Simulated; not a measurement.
**ScAl: one atom moved over a plane**

The task, for ScAl: map the energy of atom 1 (Sc) over a plane.

Program: an electronic-structure code. Level of theory: DFT r2SCAN, scalar-relativistic, plane waves, PAW. These are calculated values, not measurements.

1 further run of the same task is left out (set aside as unsound or not needed). Runs told in other sessions of the task aren't counted.

## Step 1: The structure to begin with

The structure is cubic, space group Pm-3m (No. 221). The conventional cell has a = 3.369 Å, b = 3.369 Å, c = 3.369 Å, α = 90.00°, β = 90.00°, γ = 90.00°. Sc (site symmetry m-3m) is surrounded by 8 Al at 2.92 Å. Al (site symmetry m-3m) has 8 Sc at 2.92 Å in its first shell of neighbours.

As a file:

```
CELL_PARAMETERS angstrom
3.36910 0.00000 0.00000
0.00000 3.36910 0.00000
0.00000 0.00000 3.36910
ATOMIC_POSITIONS crystal
Sc 0.50000 0.50000 0.50000
Al 0.00000 0.00000 0.00000
```

It goes back to an entry of the Materials Project, which need not be the stable form.

This cell was relaxed beforehand with the same method: volume 19.12 Å³/atom, gap on the mesh none (metal).

## Step 2: The reference cell

Reference values: F = -2681.9691 eV; pressure 0.08 GPa; largest force 0.000 eV/Å; gap on the mesh none (metal). It was computed beforehand with the settings of the runs below.

## Step 3: Setting up one atom moved over a plane

Atom 1 (Sc) is moved by p along (0.707, 0.707, 0.000) and q along (0.000, 0.000, 1.000) (Å), all else fixed; its images in the other cells move with it. Points alike by symmetry are run once.

## Step 4: p = -0.600, q = -0.600

Input file input.yaml:

```yaml
crystal:
  lattice:
    - [3.3690951253, 0.0, 0.0]
    - [0.0, 3.3690951253, 0.0]
    - [0.0, 0.0, 3.3690951253]
  atoms:
    - { symbol: Sc, position: [0.3740718048, 0.3740718048, 0.3219106384] }
    - { symbol: Al, position: [0.0, 0.0, 0.0] }
basis:
  ecutwfc: 500
kpoints:
  mp_grid: { grid: [18, 18, 18] }
hamiltonian:
  xc: r2scan
scf:
  occupations: { method: gaussian, width: 0.15 }
output:
  forces: true
  stress: true
  eigenvalues: true
```

Started as:

```
$ dft run input.yaml --threads 2 --pin off --max-ram 5120MiB --backend cpu --events-out ev --progress --plain --runs-dir out
```

Standard output (excerpt; [...] marks lines left out):

```text
Warning: RAYON_NUM_THREADS=2 ignored (pool sized by the plan → 2); use --threads N
[...]
Pseudopotentials: kind: paw
Pseudopotential: Sc, paw, valence charge 11, recommended cutoff 500 eV (meta_gga), Sc.paw
Pseudopotential: Al, paw, valence charge 3, recommended cutoff 500 eV (meta_gga), Al.paw
Functional definition: r2SCAN
[...]
Crystal: 2 atoms, lattice volume = 38.242 Å³
Basis set: ecut = 500 eV, 949 PW (Γ), exchange–correlation on 100×100×100 points (64 copies of the dense FFT grid, shifted against one another)
Bands: 11, of which v1, the nominal top of the filled ones, is band 7 counted from 1 (6 counted from 0)
Symmetry: 2 space group operations
Space group: Cm (ITA 8), of the structure as read, at distance tolerance 3.4e-5 Å
k-points: 1550 of 5832 (time reversal used)
[...]
SCF iter   1: F=—  HF=-2679.248104 eV  |F-HF|=—  |Δ(HF+E_count)|=         —  Δρ=8.64e-3  dr2=2.47e-2  dr2_τ=2.20e-2  ethr=1.77e-3  ⟨swp⟩=5.0  Hψ=97233  notcnv=0
[...]
SCF iter   7: F=-2679.318297 eV  HF=-2679.318297 eV  |F-HF|=1.62e-9  |Δ(HF+E_count)|=   1.83e-7  Δρ=6.75e-6  dr2=1.70e-8  dr2_τ=9.38e-10  ethr=7.14e-10  ⟨swp⟩=5.1  Hψ=79621  notcnv=0
[...]
SCF converged after 7 iterations
Free energy (F): -2679.318297 eV
[...]
E sigma→0 (E₀):  -2679.316954 eV
Entropy (-TS):   -0.002687 eV (-1.343 meV/atom)
Fermi energy:    9.290239 eV
[...]
--- Forces (eV/Å), atoms counted from 1 ---
  atom   1  Sc     4.47628731     4.47628731     4.97412759
  atom   2  Al    -4.47634389    -4.47634389    -4.97413497
[...]
--- Stress (GPa, compression-positive) ---
       23.096435      15.872983      17.422833
       15.872983      23.096435      17.422833
       17.422825      17.422825      16.365859
  P = ⅓ Tr σ = 20.8529 GPa (208.529 kbar)
--- Band table (eV; the first three rows and the last of 1550) ---
  k-point 0: bands = ["-41.8134", "-19.7216", "-19.3786", "-19.3733", "0.9007", "8.2037", "8.3052", "11.5141", "12.4333", "12.5751", "14.6448"]
[...]
```

It took 44 s on 2 threads of Oxide Virtual Turin-like (Zen 5), shared host; peak memory 1.4 GiB.

## Step 5: p = -0.600, q = 0.000

Changes to input.yaml since step 4:

```diff
@@ -6,3 +6,3 @@
   atoms:
-    - { symbol: Sc, position: [0.3740718048, 0.3740718048, 0.3219106384] }
+    - { symbol: Sc, position: [0.3740718048, 0.3740718048, 0.5] }
     - { symbol: Al, position: [0.0, 0.0, 0.0] }
```

Started as:

```
$ dft run input.yaml --threads 2 --pin off --max-ram 5120MiB --backend cpu --events-out ev --progress --plain --runs-dir out
```

Standard output (excerpt; [...] marks lines left out):

```text
[...]
SCF converged after 6 iterations
Free energy (F): -2680.876571 eV
[...]
E sigma→0 (E₀):  -2680.872950 eV
Entropy (-TS):   -0.007243 eV (-3.622 meV/atom)
Fermi energy:    9.546784 eV
[...]
--- Forces (eV/Å), atoms counted from 1 ---
  atom   1  Sc     2.85193326     2.85193326     0.00000000
  atom   2  Al    -2.85200487    -2.85200487     0.00000000
[...]
--- Stress (GPa, compression-positive) ---
        8.479948       9.913975       0.000000
        9.913975       8.479948       0.000000
        0.000000       0.000000      13.741380
  P = ⅓ Tr σ = 10.2338 GPa (102.338 kbar)
--- Band table (eV; the first three rows and the last of 910) ---
  k-point 0: bands = ["-41.8174", "-19.4892", "-19.4528", "-19.4079", "0.7591", "8.6462", "8.6814", "11.8468", "12.4146", "12.7969", "14.1456"]
[...]
```

Wall time 24 s (2 threads of Oxide Virtual Turin-like (Zen 5), shared host); peak memory 0.99 GiB.

## Step 6: At p = 0.000, q = -0.600

Changes to input.yaml since step 5:

```diff
@@ -6,3 +6,3 @@
   atoms:
-    - { symbol: Sc, position: [0.3740718048, 0.3740718048, 0.5] }
+    - { symbol: Sc, position: [0.5, 0.5, 0.3219106384] }
     - { symbol: Al, position: [0.0, 0.0, 0.0] }
```

Started as:

```
$ dft run input.yaml --threads 2 --pin off --max-ram 5120MiB --backend cpu --events-out ev --progress --plain --runs-dir out
```

Standard output (excerpt; [...] marks lines left out):

```text
[...]
SCF converged after 6 iterations
Free energy (F): -2681.036874 eV
[...]
E sigma→0 (E₀):  -2681.033278 eV
Entropy (-TS):   -0.007192 eV (-3.596 meV/atom)
Fermi energy:    9.600110 eV
[...]
--- Forces (eV/Å), atoms counted from 1 ---
  atom   1  Sc    -0.00000000     0.00000000     2.95693981
  atom   2  Al     0.00000000     0.00000000    -2.95716701
[...]
--- Stress (GPa, compression-positive) ---
       11.891174       0.000000      -0.000000
        0.000000      11.891174       0.000000
       -0.000000       0.000000       3.901043
  P = ⅓ Tr σ = 9.2278 GPa (92.278 kbar)
--- Band table (eV; the first three rows and the last of 550) ---
  k-point 0: bands = ["-41.8200", "-19.4649", "-19.4376", "-19.4376", "0.7356", "8.7257", "8.7309", "12.3103", "12.3103", "12.3846", "14.1242"]
[...]
```

Run time: 14 s. Hardware: 2 threads of Oxide Virtual Turin-like (Zen 5), shared host; peak memory 0.75 GiB.

## Step 7: p = -0.600, q = -0.300

Changes to input.yaml since step 6:

```diff
@@ -6,3 +6,3 @@
   atoms:
-    - { symbol: Sc, position: [0.5, 0.5, 0.3219106384] }
+    - { symbol: Sc, position: [0.3740718048, 0.3740718048, 0.4109553192] }
     - { symbol: Al, position: [0.0, 0.0, 0.0] }
```

Started as:

```
$ dft run input.yaml --threads 2 --pin off --max-ram 5120MiB --backend cpu --events-out ev --progress --plain --runs-dir out
```

Standard output (excerpt; [...] marks lines left out):

```text
Warning: RAYON_NUM_THREADS=2 ignored (pool sized by the plan → 2); use --threads N
[...]
[... 4 set-up lines as earlier in the session ...]
[...]
Crystal: 2 atoms, lattice volume = 38.242 Å³
Basis set: ecut = 500 eV, 949 PW (Γ), exchange–correlation on 100×100×100 points (64 copies of the dense FFT grid, shifted against one another)
Bands: 11, of which v1, the nominal top of the filled ones, is band 7 counted from 1 (6 counted from 0)
[... 2 set-up lines as earlier in the session ...]
k-points: 1550 of 5832 (time reversal used)
[...]
SCF iter   1: F=—  HF=-2680.422758 eV  |F-HF|=—  |Δ(HF+E_count)|=         —  Δρ=7.97e-3  dr2=2.00e-2  dr2_τ=1.59e-2  ethr=1.77e-3  ⟨swp⟩=5.0  Hψ=93731  notcnv=0
[...]
SCF iter   6: F=-2680.475184 eV  HF=-2680.475184 eV  |F-HF|=4.97e-9  |Δ(HF+E_count)|=   2.81e-6  Δρ=1.10e-5  dr2=4.68e-8  dr2_τ=2.69e-9  ethr=7.14e-10  ⟨swp⟩=6.0  Hψ=83295  notcnv=0
[...]
SCF converged after 6 iterations
Free energy (F): -2680.475184 eV
[...]
E sigma→0 (E₀):  -2680.471855 eV
Entropy (-TS):   -0.006659 eV (-3.329 meV/atom)
Fermi energy:    9.463067 eV
[...]
--- Forces (eV/Å), atoms counted from 1 ---
  atom   1  Sc     3.26780468     3.26780468     2.65181465
  atom   2  Al    -3.26795240    -3.26795240    -2.65187527
[...]
--- Stress (GPa, compression-positive) ---
       12.186141      11.522542       9.462299
       11.522542      12.186141       9.462299
        9.462295       9.462295      14.996002
  P = ⅓ Tr σ = 13.1228 GPa (131.228 kbar)
--- Band table (eV; the first three rows and the last of 1550) ---
  k-point 0: bands = ["-41.8046", "-19.5665", "-19.3960", "-19.3886", "0.7991", "8.5317", "8.5592", "11.7433", "12.5083", "12.6595", "14.3257"]
[...]
```

Wall time 51 s (2 threads of Oxide Virtual Turin-like (Zen 5), shared host); peak memory 1.4 GiB.

## Step 8: Point p = -0.300, q = -0.600

Changes to input.yaml since step 7:

```diff
@@ -6,3 +6,3 @@
   atoms:
-    - { symbol: Sc, position: [0.3740718048, 0.3740718048, 0.4109553192] }
+    - { symbol: Sc, position: [0.4370359024, 0.4370359024, 0.3219106384] }
     - { symbol: Al, position: [0.0, 0.0, 0.0] }
```

Started as:

```
$ dft run input.yaml --threads 2 --pin off --max-ram 5120MiB --backend cpu --events-out ev --progress --plain --runs-dir out
```

Standard output (excerpt; [...] marks lines left out):

```text
Warning: RAYON_NUM_THREADS=2 ignored (pool sized by the plan → 2); use --threads N
[...]
[... 4 set-up lines as earlier in the session ...]
[...]
Crystal: 2 atoms, lattice volume = 38.242 Å³
Basis set: ecut = 500 eV, 949 PW (Γ), exchange–correlation on 100×100×100 points (64 copies of the dense FFT grid, shifted against one another)
Bands: 11, of which v1, the nominal top of the filled ones, is band 7 counted from 1 (6 counted from 0)
[... 2 set-up lines as earlier in the session ...]
k-points: 1550 of 5832 (time reversal used)
[...]
SCF iter   1: F=—  HF=-2680.594208 eV  |F-HF|=—  |Δ(HF+E_count)|=         —  Δρ=8.03e-3  dr2=2.06e-2  dr2_τ=1.48e-2  ethr=1.77e-3  ⟨swp⟩=5.0  Hψ=92704  notcnv=0
[...]
SCF iter   6: F=-2680.642847 eV  HF=-2680.642847 eV  |F-HF|=9.32e-10  |Δ(HF+E_count)|=   1.44e-6  Δρ=1.15e-5  dr2=4.98e-8  dr2_τ=2.28e-9  ethr=7.14e-10  ⟨swp⟩=5.4  Hψ=81671  notcnv=0
[...]
SCF converged after 6 iterations
Free energy (F): -2680.642847 eV
[...]
E sigma→0 (E₀):  -2680.639555 eV
Entropy (-TS):   -0.006585 eV (-3.292 meV/atom)
Fermi energy:    9.527472 eV
[...]
--- Forces (eV/Å), atoms counted from 1 ---
  atom   1  Sc     1.91805015     1.91805015     3.42120663
  atom   2  Al    -1.91801772    -1.91801772    -3.42144485
[...]
--- Stress (GPa, compression-positive) ---
       14.971195       4.333361       7.389056
        4.333361      14.971195       7.389056
        7.389063       7.389063       6.851327
  P = ⅓ Tr σ = 12.2646 GPa (122.646 kbar)
--- Band table (eV; the first three rows and the last of 1550) ---
  k-point 0: bands = ["-41.8046", "-19.5119", "-19.4116", "-19.4110", "0.7720", "8.5843", "8.6323", "11.8504", "12.3694", "12.6797", "14.2325"]
[...]
```

Run time: 40 s. Hardware: 2 threads of Oxide Virtual Turin-like (Zen 5), shared host; peak memory 1.4 GiB.

## Step 9: At p = -0.300, q = 0.000

Changes to input.yaml since step 8:

```diff
@@ -6,3 +6,3 @@
   atoms:
-    - { symbol: Sc, position: [0.4370359024, 0.4370359024, 0.3219106384] }
+    - { symbol: Sc, position: [0.4370359024, 0.4370359024, 0.5] }
     - { symbol: Al, position: [0.0, 0.0, 0.0] }
```

Started as:

```
$ dft run input.yaml --threads 2 --pin off --max-ram 5120MiB --backend cpu --events-out ev --progress --plain --runs-dir out
```

Standard output (excerpt; [...] marks lines left out):

```text
[...]
SCF converged after 6 iterations
Free energy (F): -2681.718994 eV
[...]
E sigma→0 (E₀):  -2681.714923 eV
Entropy (-TS):   -0.008141 eV (-4.071 meV/atom)
Fermi energy:    9.691363 eV
[...]
--- Forces (eV/Å), atoms counted from 1 ---
  atom   1  Sc     1.21703836     1.21703836     0.00000000
  atom   2  Al    -1.21704839    -1.21704839     0.00000000
[...]
--- Stress (GPa, compression-positive) ---
        2.308078       2.626913       0.000000
        2.626913       2.308078       0.000000
        0.000000       0.000000       3.198033
  P = ⅓ Tr σ = 2.6047 GPa (26.047 kbar)
--- Band table (eV; the first three rows and the last of 910) ---
  k-point 0: bands = ["-41.8823", "-19.4954", "-19.4822", "-19.4748", "0.7021", "8.9191", "8.9297", "12.4025", "12.5353", "12.7144", "13.7540"]
[...]
```

Wall time 24 s (2 threads of Oxide Virtual Turin-like (Zen 5), shared host); peak memory 0.97 GiB.

[end of part 1 of 2]
